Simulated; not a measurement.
**AlBr+ (doublet): one geometry, many settings**

Aim: run AlBr+ (doublet) at one geometry under a spread of methods and options, and see what each costs and gives.

Method: the settings change from run to run; program: unnamed code, Gaussian basis.

24 further runs of the same task are left out: 8 for a known fault of the program, 8 that didn't finish, 8 set aside as unsound or not needed.

## 1. What is computed

The geometry is a PBE0/def2-TZVP stationary point (not a proven minimum) of the parent state, kept for this charge and spin. No spin-orbit coupling is included. The filled d shell of Br may be among the frozen orbitals whatever the setting's name suggests; the logs give the count.

2 atoms, charge 1, spin multiplicity 2.

Atoms are counted from 1 here; the program's logs count them from 0.

Bond lengths: Al1–Br2 2.527 Å.

## 2. CISDT/STO-3G

Input file in.yaml:

```yaml
crystal:
  periodic: [false, false, false]
  atoms:
    - {symbol: Al, position_ang: [0.000000, 0.000000, 0.000000]}
    - {symbol: Br, position_ang: [0.000000, 0.000000, 2.526700]}
basis:
  gaussian: {orbitals: STO-3G}
total_charge: 1
magnetization: {spin_polarized: false, initial_magnetization: 1}
correlation: {active_space: {ras: {orbitals: [4, 1, 3], electrons: 9, max_holes: 3, max_particles: 3}, fixed_orbitals: true}}
accuracy: high
output: {forces: true}
```

Run with:

```console
$ dft run in.yaml --threads 1 --pin off --events-out ev --progress --plain --max-ram 2393MiB
```

Log:

```text
Functional definition: HF
  name "HF"
  cite "Fock, Z. Phys. 61, 126 (1930) doi:10.1007/BF01340294"
  parent pbe
  exchange = exact_x
  correlation = 0
359 factors; integrals over basis functions are off by at most 7.6e-9 eV
mean field evaluation 1: about -75739.2993 eV, gradient 1.6e1 eV
mean field evaluation 2: about -75739.3240 eV, gradient 1.6e1 eV
mean field evaluation 4: about -75742.8642 eV, gradient 9.1e0 eV
mean field evaluation 8: about -75743.4412 eV, gradient 2.8e-1 eV
mean field evaluation 16: about -75739.2993 eV, gradient 1.6e1 eV
mean field evaluation 32: about -75743.4019 eV, gradient 9.9e-4 eV
mean field evaluation 64: about -75743.4415 eV, gradient 1.7e-2 eV
mean field -75743.44183682 eV, -2783.5201467542 hartree, gradient 1.9e-8 eV, S^2 0.750000; 7 other end points of the search recorded, 0 dependent functions left out
reference -75743.44183682 eV, -2783.5201467542 hartree; 24, 23 occupied and 3, 4 virtual orbitals, 359 factors
state -75744.67542000 eV, -2783.5654801000 hartree
the calculation of the forces begins
Total energy: -75744.67542000 eV, -2783.5654801000 hartree
Atom 0 at     0.000000     0.000000     0.000000 Å, force     0.000000     0.000000     1.220105 eV/Å
Atom 1 at     0.000000     0.000000     2.526700 Å, force    -0.000000    -0.000000    -1.220105 eV/Å
Dipole moment:    -0.000000     0.000000    -1.723276 e Å
```

Wall time 0.69 s (1 thread of Arm Neoverse V2, shared host).

From the report: 447 determinants.

## 3. CASSCF(9,7)/6-31G

Input file in.yaml:

```yaml
crystal:
  periodic: [false, false, false]
  atoms:
    - {symbol: Al, position_ang: [0.000000, 0.000000, 0.000000]}
    - {symbol: Br, position_ang: [0.000000, 0.000000, 2.526700]}
basis:
  gaussian: {orbitals: 6-31G}
total_charge: 1
magnetization: {spin_polarized: false, initial_magnetization: 1}
correlation: {active_space: {window: {electrons: 9, orbitals: 7}}}
output: {forces: true}
```

Same command.

Log, cut to the lines that bear on the results:

```text
Functional definition: HF
  name "HF"
  cite "Fock, Z. Phys. 61, 126 (1930) doi:10.1007/BF01340294"
  parent pbe
[...]
399 factors; integrals over basis functions are off by at most 4.8e-4 eV
[...]
mean field -76564.09782182 eV, -2813.6786979426 hartree, gradient 7.5e-7 eV, S^2 0.750000; 6 other end points of the search recorded, 0 dependent functions left out
reference -76564.09782182 eV, -2813.6786979426 hartree; 24, 23 occupied and 18, 19 virtual orbitals, 399 factors
state -76565.08239463 eV, -2813.7148803258 hartree
[...]
Total energy: -76565.08239463 eV, -2813.7148803258 hartree
Atom 0 at     0.000000     0.000000     0.000000 Å, force     0.000000     0.000000     0.696553 eV/Å
Atom 1 at     0.000000     0.000000     2.526700 Å, force    -0.000000    -0.000000    -0.696553 eV/Å
Dipole moment:    -0.000000    -0.000000    -1.795949 e Å
```

Wall time 5.5 s (1 thread of Arm Neoverse V2, shared host).

From the report: 735 determinants; active occupations 2.00, 2.00, 1.98, 1.93, 1.01, 0.05, 0.04.

## 4. HF/def2-mTZVP

Input file in.yaml:

```yaml
crystal:
  periodic: [false, false, false]
  atoms:
    - {symbol: Al, position_ang: [0.000000, 0.000000, 0.000000]}
    - {symbol: Br, position_ang: [0.000000, 0.000000, 2.526700]}
basis:
  gaussian: {orbitals: def2-mTZVP}
total_charge: 1
magnetization: {spin_polarized: true, initial_magnetization: 1}
hamiltonian: {xc: hf}
scf: {lower_state_search: off}
output: {forces: true, orbitals: {seedname: orbitals}}
```

Launched as before.

Log, cut to the lines that bear on the results:

```text
Functional definition: HF
  name "HF"
  cite "Fock, Z. Phys. 61, 126 (1930) doi:10.1007/BF01340294"
  parent pbe
[...]
511 factors; integrals over basis functions are off by at most 8.5e-4 eV
[...]
mean field -76574.88486962 eV, -2814.0751146372 hartree, gradient 2.5e-6 eV, S^2 0.809556; 0 other end points of the search recorded, 0 dependent functions left out
[...]
reference -76574.88486962 eV, -2814.0751146372 hartree; 24, 23 occupied and 34, 35 virtual orbitals, 511 factors
Total energy: -76574.88486962 eV, -2814.0751146372 hartree
Atom 0 at     0.000000     0.000000     0.000000 Å, force     0.000000     0.000000     1.920111 eV/Å
Atom 1 at     0.000000     0.000000     2.526700 Å, force     0.000000     0.000000    -1.920111 eV/Å
Dipole moment:     0.000000    -0.000000    -1.876350 e Å
Checks for a lower state left out: stability, starts, cluster_reference, orbital_swaps, neighbouring_geometries, increment
```

Wall time 0.57 s (1 thread of Arm Neoverse V2, shared host).

From the report: ⟨S²⟩ of the determinant 0.810 (pure doublet: 0.75).

## 5. CCSDT(Q)/B on ROHF/6-31G

Input file in.yaml:

```yaml
crystal:
  periodic: [false, false, false]
  atoms:
    - {symbol: Al, position_ang: [0.000000, 0.000000, 0.000000]}
    - {symbol: Br, position_ang: [0.000000, 0.000000, 2.526700]}
basis:
  gaussian: {orbitals: 6-31G}
total_charge: 1
magnetization: {spin_polarized: false, initial_magnetization: 1}
hamiltonian: {pseudopotentials: {relativity: scalar}}
correlation: {method: ccsdt_q_b, electrons: outside_noble_gas}
scf: {lower_state_search: off}
output: {forces: true}
```

Same command.

Log, cut to the lines that bear on the results:

```text
Functional definition: HF
  name "HF"
  cite "Fock, Z. Phys. 61, 126 (1930) doi:10.1007/BF01340294"
  parent pbe
[...]
667 factors; integrals over basis functions are off by at most 1.6e-7 eV
[...]
mean field -77257.67605296 eV, -2839.1672278126 hartree, gradient 7.9e-6 eV, S^2 0.750000; 0 other end points of the search recorded, 0 dependent functions left out
19 core orbitals not correlated: weight in the atoms' cores, before any rotation towards them, 0.999 or more for the frozen orbitals, at most 0.000 for the correlated occupied ones
reference -77257.67605296 eV, -2839.1672278126 hartree; 5, 4 occupied and 18, 19 virtual orbitals, 667 factors
second order -1.62641287 eV of doubles, -0.08443576 eV of singles
cycle   1  -1.93213097 eV  change   -2.2e-1 eV  update   9.5e-2
[...]
cycle  18  -2.25689805 eV  change   -7.5e-8 eV  update   5.1e-7
perturbative correction 0.00107936 eV, 0.0000396657 hartree
[...]
Total energy: -77259.93187165 eV, -2839.2501276206 hartree
Relativity: scalar
Atom 0 at     0.000000     0.000000     0.000000 Å, force    -0.000000     0.000000     0.802744 eV/Å
Atom 1 at     0.000000     0.000000     2.526700 Å, force     0.000000    -0.000000    -0.802744 eV/Å
Dipole moment:     0.000000    -0.000000    -1.736610 e Å
Checks for a lower state left out: starts, cluster_reference, orbital_swaps, neighbouring_geometries, increment
```

It took 20 s on 1 thread of Arm Neoverse V2, shared host; peak memory 0.31 GiB.

From the report: correlation -2.2558 eV; T1 0.043; largest double amplitude 0.12.

## 6. CCSDT(Q) on UHF/6-31G

Input file in.yaml:

```yaml
crystal:
  periodic: [false, false, false]
  atoms:
    - {symbol: Al, position_ang: [0.000000, 0.000000, 0.000000]}
    - {symbol: Br, position_ang: [0.000000, 0.000000, 2.526700]}
basis:
  gaussian: {orbitals: 6-31G}
total_charge: 1
magnetization: {spin_polarized: true, initial_magnetization: 1}
correlation: {method: ccsdt_q, electrons: outside_noble_gas}
accuracy: high
scf: {lower_state_search: off}
output: {forces: true}
```

The command is unchanged.

Log, cut to the lines that bear on the results:

```text
Functional definition: HF
  name "HF"
  cite "Fock, Z. Phys. 61, 126 (1930) doi:10.1007/BF01340294"
  parent pbe
[...]
669 factors; integrals over basis functions are off by at most 4.5e-9 eV
[...]
mean field -76564.33786248 eV, -2813.6875192741 hartree, gradient 2.6e-8 eV, S^2 0.817489; 0 other end points of the search recorded, 0 dependent functions left out
19 core orbitals not correlated: weight in the atoms' cores, before any rotation towards them, 1.000 or more for the frozen orbitals, at most 0.000 for the correlated occupied ones
reference -76564.33786248 eV, -2813.6875192741 hartree; 5, 4 occupied and 18, 19 virtual orbitals, 669 factors
second order -1.42893183 eV of doubles, -0.00000000 eV of singles
cycle   1  -1.68585974 eV  change   -2.6e-1 eV  update   8.0e-2
[...]
cycle  29  -2.00896695 eV  change  -5.6e-10 eV  update  7.8e-10
perturbative correction -0.00155362 eV, -0.0000570947 hartree
[...]
Total energy: -76566.34838306 eV, -2813.7614045426 hartree
Atom 0 at     0.000000     0.000000     0.000000 Å, force     0.000000     0.000000     0.726111 eV/Å
Atom 1 at     0.000000     0.000000     2.526700 Å, force    -0.000000    -0.000000    -0.726111 eV/Å
Dipole moment:    -0.000000    -0.000000    -1.746474 e Å
Checks for a lower state left out: starts, cluster_reference, orbital_swaps, neighbouring_geometries, increment
```

It took 25 s on 1 thread of Arm Neoverse V2, shared host; peak memory 0.41 GiB.

From the report: ⟨S²⟩ of the determinant 0.817 (pure doublet: 0.75); correlation -2.0105 eV; T1 0.030; largest double amplitude 0.11.

## 7. MRCISD+Q(relaxed)(1,3)/STO-3G

Input file in.yaml:

```yaml
crystal:
  periodic: [false, false, false]
  atoms:
    - {symbol: Al, position_ang: [0.000000, 0.000000, 0.000000]}
    - {symbol: Br, position_ang: [0.000000, 0.000000, 2.526700]}
basis:
  gaussian: {orbitals: STO-3G}
total_charge: 1
magnetization: {spin_polarized: false, initial_magnetization: 1}
correlation: {method: fic_mrcisd_q_relaxed, electrons: all, active_space: {window: {electrons: 1, orbitals: 3}}}
```

Same command.

Log, cut to the lines that bear on the results:

```text
Functional definition: HF
  name "HF"
  cite "Fock, Z. Phys. 61, 126 (1930) doi:10.1007/BF01340294"
  parent pbe
[...]
268 factors; integrals over basis functions are off by at most 2.3e-5 eV
[...]
mean field -75743.44182113 eV, -2783.5201461778 hartree, gradient 1.6e-6 eV, S^2 0.750000; 7 other end points of the search recorded, 0 dependent functions left out
reference -75743.44182113 eV, -2783.5201461778 hartree; 24, 23 occupied and 3, 4 virtual orbitals, 268 factors
state -75743.44182113 eV, -2783.5201461778 hartree
contracted CI cycle   1: correlation 0.00000000 eV, 0.0000000000 hartree, residual 7.48e0 eV
contracted CI cycle   2: correlation -1.05196221 eV, -0.0386588981 hartree, residual 3.59e0 eV
contracted CI cycle   3: correlation -1.21615913 eV, -0.0446930235 hartree, residual 8.26e-1 eV
contracted CI cycle   4: correlation -1.23326997 eV, -0.0453218353 hartree, residual 2.72e-1 eV
contracted CI cycle   5: correlation -1.23468732 eV, -0.0453739220 hartree, residual 8.42e-2 eV
[...]
contracted CI cycle   4: correlation -1.42472952 eV, -0.0523578440 hartree, residual 4.00e-1 eV
contracted CI cycle   5: correlation -1.43077827 eV, -0.0525801318 hartree, residual 2.72e-1 eV
contracted CI cycle   6: correlation -1.43283647 eV, -0.0526557692 hartree, residual 1.23e-1 eV
contracted CI cycle   7: correlation -1.43324966 eV, -0.0526709534 hartree, residual 3.54e-2 eV
contracted CI cycle   8: correlation -1.43327437 eV, -0.0526718618 hartree, residual 1.00e-2 eV
contracted CI cycle   9: correlation -1.43327633 eV, -0.0526719336 hartree, residual 2.87e-3 eV
state -75743.40104855 eV, -2783.5186478130 hartree; corrected -75744.94848516 eV, -2783.5755150597 hartree
state -75743.40104855 eV, -2783.5186478130 hartree; corrected -75744.94848516 eV, -2783.5755150597 hartree
WARN: 2 active orbitals are nearly empty or full. The corrections depend on them more than the energy does, and are more stable in an active space without them
WARN: the results are in doubt because another end's mean lies 0.041 eV lower, and its corrected mean 0.203 eV higher
Total energy: -75744.94848516 eV, -2783.5755150597 hartree
In doubt: another end's mean lies 0.041 eV lower, and its corrected mean 0.203 eV higher
```

Wall time 1.7 s (1 thread of Arm Neoverse V2, shared host).

From the report: 1 determinant; active occupations 1.00, 0.00, 0.00. The program marks this result as in doubt; its last lines say why.

## 8. CCSDT(Q)/B on UHF/STO-3G

Input file in.yaml:

```yaml
crystal:
  periodic: [false, false, false]
  atoms:
    - {symbol: Al, position_ang: [0.000000, 0.000000, 0.000000]}
    - {symbol: Br, position_ang: [0.000000, 0.000000, 2.526700]}
basis:
  gaussian: {orbitals: STO-3G, fitting: {mean_field: def2-universal-jkfit}}
total_charge: 1
magnetization: {spin_polarized: true, initial_magnetization: 1}
correlation: {method: ccsdt_q_b, electrons: valence}
accuracy: high
scf: {omitted_lower_state_checks: [cluster_reference]}
```

Launched as before.

Log, cut to the lines that bear on the results:

```text
Functional definition: HF
  name "HF"
  cite "Fock, Z. Phys. 61, 126 (1930) doi:10.1007/BF01340294"
  parent pbe
[...]
394 factors; integrals over basis functions are off by at most 1.8e-2 eV
[...]
mean field -75743.64779356 eV, -2783.5277155248 hartree, gradient 7.6e-9 eV, S^2 0.807383; 5 other end points of the search recorded, 0 dependent functions left out
14 core orbitals not correlated: weight in the atoms' cores, before any rotation towards them, 1.000 or more for the frozen orbitals, at most 0.000 for the correlated occupied ones
reference -75743.64779356 eV, -2783.5277155248 hartree; 10, 9 occupied and 3, 4 virtual orbitals, 394 factors
second order -0.54232168 eV of doubles, -0.00000000 eV of singles
cycle   1  -0.76955368 eV  change   -2.3e-1 eV  update   6.5e-2
[...]
cycle  28  -1.04075625 eV  change   5.9e-11 eV  update   1.7e-9
perturbative correction 0.00017125 eV, 0.0000062934 hartree
Total energy: -75744.68837856 eV, -2783.5659563183 hartree
Checks for a lower state left out: cluster_reference
```

Wall time 4.1 s (1 thread of Arm Neoverse V2, shared host).

From the report: ⟨S²⟩ of the determinant 0.807 (pure doublet: 0.75); correlation -1.0406 eV; T1 0.013; largest double amplitude 0.13.

## 9. CCSD(T) on UHF/cc-pVTZ

Input file in.yaml:

```yaml
crystal:
  periodic: [false, false, false]
  atoms:
    - {symbol: Al, position_ang: [0.000000, 0.000000, 0.000000]}
    - {symbol: Br, position_ang: [0.000000, 0.000000, 2.526700]}
basis:
  gaussian: {orbitals: cc-pVTZ}
total_charge: 1
magnetization: {spin_polarized: true, initial_magnetization: 1}
correlation: {method: ccsd_t, electrons: outside_noble_gas}
scf: {lower_state_search: full}
```

Same command.

Log, cut to the lines that bear on the results:

```text
Functional definition: HF
  name "HF"
  cite "Fock, Z. Phys. 61, 126 (1930) doi:10.1007/BF01340294"
  parent pbe
[...]
502 factors; integrals over basis functions are off by at most 7.2e-4 eV
[...]
mean field -76576.50038191 eV, -2814.1344836190 hartree, gradient 2.1e-6 eV, S^2 0.811628; 12 other end points of the search recorded, 0 dependent functions left out
determinant -76576.50038191 eV, -2814.1344836190 hartree, with singles and doubles -76582.10095928 eV, -2814.3403010411 hartree
determinant -76575.84074489 eV, -2814.1102424056 hartree, with singles and doubles -76581.38051023 eV, -2814.3138250268 hartree
determinant -76573.33721271 eV, -2814.0182392950 hartree, with singles and doubles -76577.95288753 eV, -2814.1878622159 hartree
19 core orbitals not correlated: weight in the atoms' cores, before any rotation towards them, 1.000 or more for the frozen orbitals, at most 0.000 for the correlated occupied ones
reference -76576.50038191 eV, -2814.1344836190 hartree; 5, 4 occupied and 53, 54 virtual orbitals, 502 factors
second order -4.92309603 eV of doubles, -0.00000000 eV of singles
cycle   1  -5.56659055 eV  change   -1.5e-1 eV  update   1.8e-2
[...]
cycle   9  -5.57590045 eV  change    1.8e-6 eV  update   7.2e-6
perturbative correction -0.24991551 eV, -0.0091842258 hartree
Total energy: -76582.32619787 eV, -2814.3485784066 hartree
```

Wall time 11 s (1 thread of Arm Neoverse V2, shared host).

From the report: ⟨S²⟩ of the determinant 0.812 (pure doublet: 0.75); correlation -5.8258 eV; T1 0.025; largest double amplitude 0.08.

## 10. CCSDT(Q)/B on ROHF/STO-3G

Input file in.yaml:

```yaml
crystal:
  periodic: [false, false, false]
  atoms:
    - {symbol: Al, position_ang: [0.000000, 0.000000, 0.000000]}
    - {symbol: Br, position_ang: [0.000000, 0.000000, 2.526700]}
basis:
  gaussian: {orbitals: STO-3G, fitting: {mean_field: def2-universal-jkfit}}
total_charge: 1
magnetization: {spin_polarized: false, initial_magnetization: 1}
correlation: {method: ccsdt_q_b, electrons: valence}
output: {forces: true}
```

The command is unchanged.

Log:

```text
Functional definition: HF
  name "HF"
  cite "Fock, Z. Phys. 61, 126 (1930) doi:10.1007/BF01340294"
  parent pbe
  exchange = exact_x
  correlation = 0
394 factors; integrals over basis functions are off by at most 1.8e-2 eV
mean field evaluation 1: about -75739.3259 eV, gradient 1.6e1 eV
mean field evaluation 2: about -75740.5749 eV, gradient 2.2e1 eV
mean field evaluation 4: about -75743.3595 eV, gradient 3.5e0 eV
mean field evaluation 8: about -75739.3259 eV, gradient 1.6e1 eV
mean field evaluation 16: about -75743.3866 eV, gradient 9.4e-1 eV
mean field evaluation 32: about -75743.4071 eV, gradient 2.0e-1 eV
mean field evaluation 64: about -75743.4484 eV, gradient 6.0e-3 eV
mean field evaluation 96: about -75743.4076 eV, gradient 3.9e-6 eV
mean field -75743.44839757 eV, -2783.5203878573 hartree, gradient 9.4e-6 eV, S^2 0.750000; 7 other end points of the search recorded, 0 dependent functions left out
determinant -75743.44839757 eV, -2783.5203878573 hartree, with singles and doubles -75744.51688877 eV, -2783.5596541849 hartree
determinant -75743.40759092 eV, -2783.5188882406 hartree, with singles and doubles -75744.67541139 eV, -2783.5654797835 hartree
determinant -75743.44839757 eV, -2783.5203878573 hartree, with singles and doubles -75744.51643232 eV, -2783.5596374106 hartree
determinant -75743.40759092 eV, -2783.5188882406 hartree, with singles and doubles -75744.67340643 eV, -2783.5654061027 hartree
mean field evaluation 128: about -75743.4076 eV, gradient 1.9e-6 eV
14 core orbitals not correlated: weight in the atoms' cores, before any rotation towards them, 1.000 or more for the frozen orbitals, at most 0.000 for the correlated occupied ones
reference -75743.40759092 eV, -2783.5188882406 hartree; 10, 9 occupied and 3, 4 virtual orbitals, 394 factors
second order -0.66122057 eV of doubles, -0.08534387 eV of singles
cycle   1  -1.03602090 eV  change   -2.9e-1 eV  update   6.9e-2
cycle   2  -1.24025482 eV  change   -2.0e-1 eV  update   3.2e-2
cycle   3  -1.25906129 eV  change   -1.9e-2 eV  update   1.6e-2
cycle   4  -1.27376590 eV  change   -1.5e-2 eV  update   1.0e-2
cycle   5  -1.28107917 eV  change   -7.3e-3 eV  update   4.2e-3
cycle   6  -1.28248080 eV  change   -1.4e-3 eV  update   1.8e-3
cycle   7  -1.28006933 eV  change    2.4e-3 eV  update   7.1e-4
cycle   8  -1.28054306 eV  change   -4.7e-4 eV  update   3.7e-4
cycle   9  -1.28103655 eV  change   -4.9e-4 eV  update   1.7e-4
cycle  10  -1.28073516 eV  change    3.0e-4 eV  update   8.0e-5
cycle  11  -1.28077013 eV  change   -3.5e-5 eV  update   3.7e-5
cycle  12  -1.28076266 eV  change    7.5e-6 eV  update   1.8e-5
cycle  13  -1.28077232 eV  change   -9.7e-6 eV  update   8.8e-6
cycle  14  -1.28077369 eV  change   -1.4e-6 eV  update   5.0e-6
cycle  15  -1.28077056 eV  change    3.1e-6 eV  update   3.3e-6
cycle  16  -1.28077072 eV  change   -1.7e-7 eV  update   7.2e-7
cycle  17  -1.28077051 eV  change    2.1e-7 eV  update   3.0e-7
cycle  18  -1.28077053 eV  change   -1.9e-8 eV  update   1.5e-7
cycle  19  -1.28077049 eV  change    4.4e-8 eV  update   6.8e-8
cycle  20  -1.28077051 eV  change   -2.6e-8 eV  update   3.9e-8
perturbative correction 0.00011264 eV, 0.0000041393 hartree
the calculation of the forces begins
Total energy: -75744.68824880 eV, -2783.5659515496 hartree
Atom 0 at     0.000000     0.000000     0.000000 Å, force    -0.000000     0.000000     1.240985 eV/Å
Atom 1 at     0.000000     0.000000     2.526700 Å, force     0.000000    -0.000000    -1.240985 eV/Å
Dipole moment:    -0.000000    -0.000000    -1.722518 e Å
```

It took 17 s on 1 thread of Arm Neoverse V2, shared host; peak memory 0.55 GiB.

From the report: correlation -1.2807 eV; T1 0.021; largest double amplitude 0.13.

## 11. All runs side by side

Where basis and cores are those of an earlier UCCSDT(Q)/cc-pVTZ run (-76582.3718 eV), and the state is the same kind, the miss against it is given. † marks a result that the program doubts.

```
                                    level         correlated  functions  energy (eV)  from UCCSDT(Q) (meV)    time
                             CISDT/STO-3G  outside noble gas         27  -75744.6754                        0.69 s
                        CASSCF(9,7)/6-31G                            42  -76565.0824                         5.5 s
                            HF/def2-mTZVP                            58  -76574.8849                        0.57 s
CCSDT(Q)/B on ROHF/6-31G (relativity set)  outside noble gas         42  -77259.9319                          20 s
                    CCSDT(Q) on UHF/6-31G  outside noble gas         42  -76566.3484                          25 s
          MRCISD+Q(relaxed)(1,3)/STO-3G †                all         27  -75744.9485                         1.7 s
                 CCSDT(Q)/B on UHF/STO-3G            valence         27  -75744.6884                         4.1 s
                   CCSD(T) on UHF/cc-pVTZ  outside noble gas         77  -76582.3262                  45.6    11 s
                CCSDT(Q)/B on ROHF/STO-3G            valence         27  -75744.6882                          17 s
```

## 12. What came out

| quantity | value |
| --- | --- |
| runs | 9 |
| quickest | HF/def2-mTZVP, 0.57 s |
| slowest | CCSDT(Q) on UHF/6-31G, 25 s |

Total energies in different bases, with other cores or another treatment of relativity can't be set against each other. CCSDT(Q) on UHF/6-31G took 43 times as long as HF/def2-mTZVP; the jobs differ in more than the method.
